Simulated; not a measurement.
FeB2:

```
Fe B
1.0
     3.04500    0.00000    0.00000
    -1.52250    2.63705    0.00000
     0.00000    0.00000    3.03500
Fe B
1 2
Direct
  0.00000 0.00000 0.00000
  0.66667 0.33333 0.50000
  0.33333 0.66667 0.50000
```

* Program: an electronic-structure code
* Task: single point
* Functional: PBE
* Potentials or basis: built-in PAW
* Cutoff: 420 eV (not typed: the program's choice for these potentials)
* k mesh: 10 × 10 × 9
* Occupations: fermi-dirac, width 0.05 eV
* Spin: collinear spin, ferromagnetic start
* Starting moments: [3.0, 0.0, 0.0] μB

On this cell: pressure -11.6 GPa; largest force under 0.003 eV/Å; net moment 2.33 μB per cell; site moments Fe +2.15; B +0.05 μB; band gap on the k mesh none (metal or under the smearing width).

The same run follows on a disturbed copy (atoms moved at random, drawn with an rms of 0.05 Å):

```
CELL_PARAMETERS angstrom
3.04500 0.00000 0.00000
-1.52250 2.63705 0.00000
0.00000 0.00000 3.03500
ATOMIC_POSITIONS crystal
Fe 0.01085 0.00803 0.99645
B 0.64989 0.32396 0.50258
B 0.33551 0.68032 0.50814
```

Problem. What does the disturbed cell give?

Solution. The energy (extrapolated to zero smearing) moves by +8.7 meV/atom; pressure -11.1 GPa; largest force 0.654 eV/Å; net moment 2.29 μB per cell; site moments Fe +2.11; B +0.04 μB; band gap on the k mesh none (metal or under the smearing width).

Forces on the atoms (eV/Å):
```
Fe  -0.177 -0.048  0.185
B    0.215  0.618 -0.010
B   -0.038 -0.569 -0.175
```

Stress tensor (GPa, compression positive):
```
-14.55  -0.24  -0.25
 -0.24 -10.99  -0.05
 -0.25  -0.05  -7.89
```

Caveats: a cell with one magnetic atom can't hold antiferromagnetic order, which such compounds often take.

Time and hardware: of two timed runs behind this (PBE single point; inputs of 3 atoms), the shorter needed 3.3 s of wall time and the longer 32 s, on 2 threads of Arm Neoverse V1. Launch command: `dft run input.yaml --threads 2 --pin off --max-ram 5120MiB --backend cpu --events-out ev --progress --plain --runs-dir out`. The hosts were shared, so the times are rough. The program was a development build.
